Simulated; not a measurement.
NiRh: the effect of functional

The system is NiRh.

```
Rh Ni
1.0
     1.28730    0.74322    4.02777
    -1.28730    0.74322    4.02777
     0.00000   -1.48645    4.02777
Rh Ni
1 1
Direct
  0.50000 0.50000 0.50000
  0.00000 0.00000 0.00000
```

The cell comes from a database or a generator and needn't be the stable form of this composition.

The cell isn't the ideal one: volume scaled by 0.94.

Alike in all runs:

```yaml
Program: an electronic-structure code
Task: single point
Potentials_or_basis: built-in PAW
k_mesh: 12 × 12 × 12
Occupations: fermi-dirac, width 0.05 eV
Spin: collinear spin, ferromagnetic start
Starting_moments: "[0.6, 1.0] μB"
```

```csv
functional,cutoff,pressure (GPa),moment (μB)
LDA,420 eV (not typed: the program's choice for these potentials),6.4,0.00
PBEsol,420 eV (not typed: the program's choice for these potentials),?,?
r2SCAN,500 eV (not typed: the program's choice for these potentials),22.0,1.55
```

Task: What does the run with functional PBEsol give?

Result: Pressure 13.8 GPa; moment 0.00 μB.

Caveats: the PAW data sets come from PBE, with cores solved anew for the run's functional, which leaves a small shift of forces and pressure; the starting moments weren't kept (some runs); the magnetic or orbital state may not be the lowest (some runs).

Wall times with 2 atoms in the input: LDA single point, 52 s on one thread of Intel Xeon at 2.3 GHz; r2SCAN single point, 53 s on 2 threads of Intel Xeon at 2.5 GHz (Skylake/Cascade Lake); PBEsol single point, 53 s on one thread of Intel Xeon at 2.3 GHz. The times give a sense of scale, and aren't a controlled comparison. The hosts were shared, and the program was a development build.
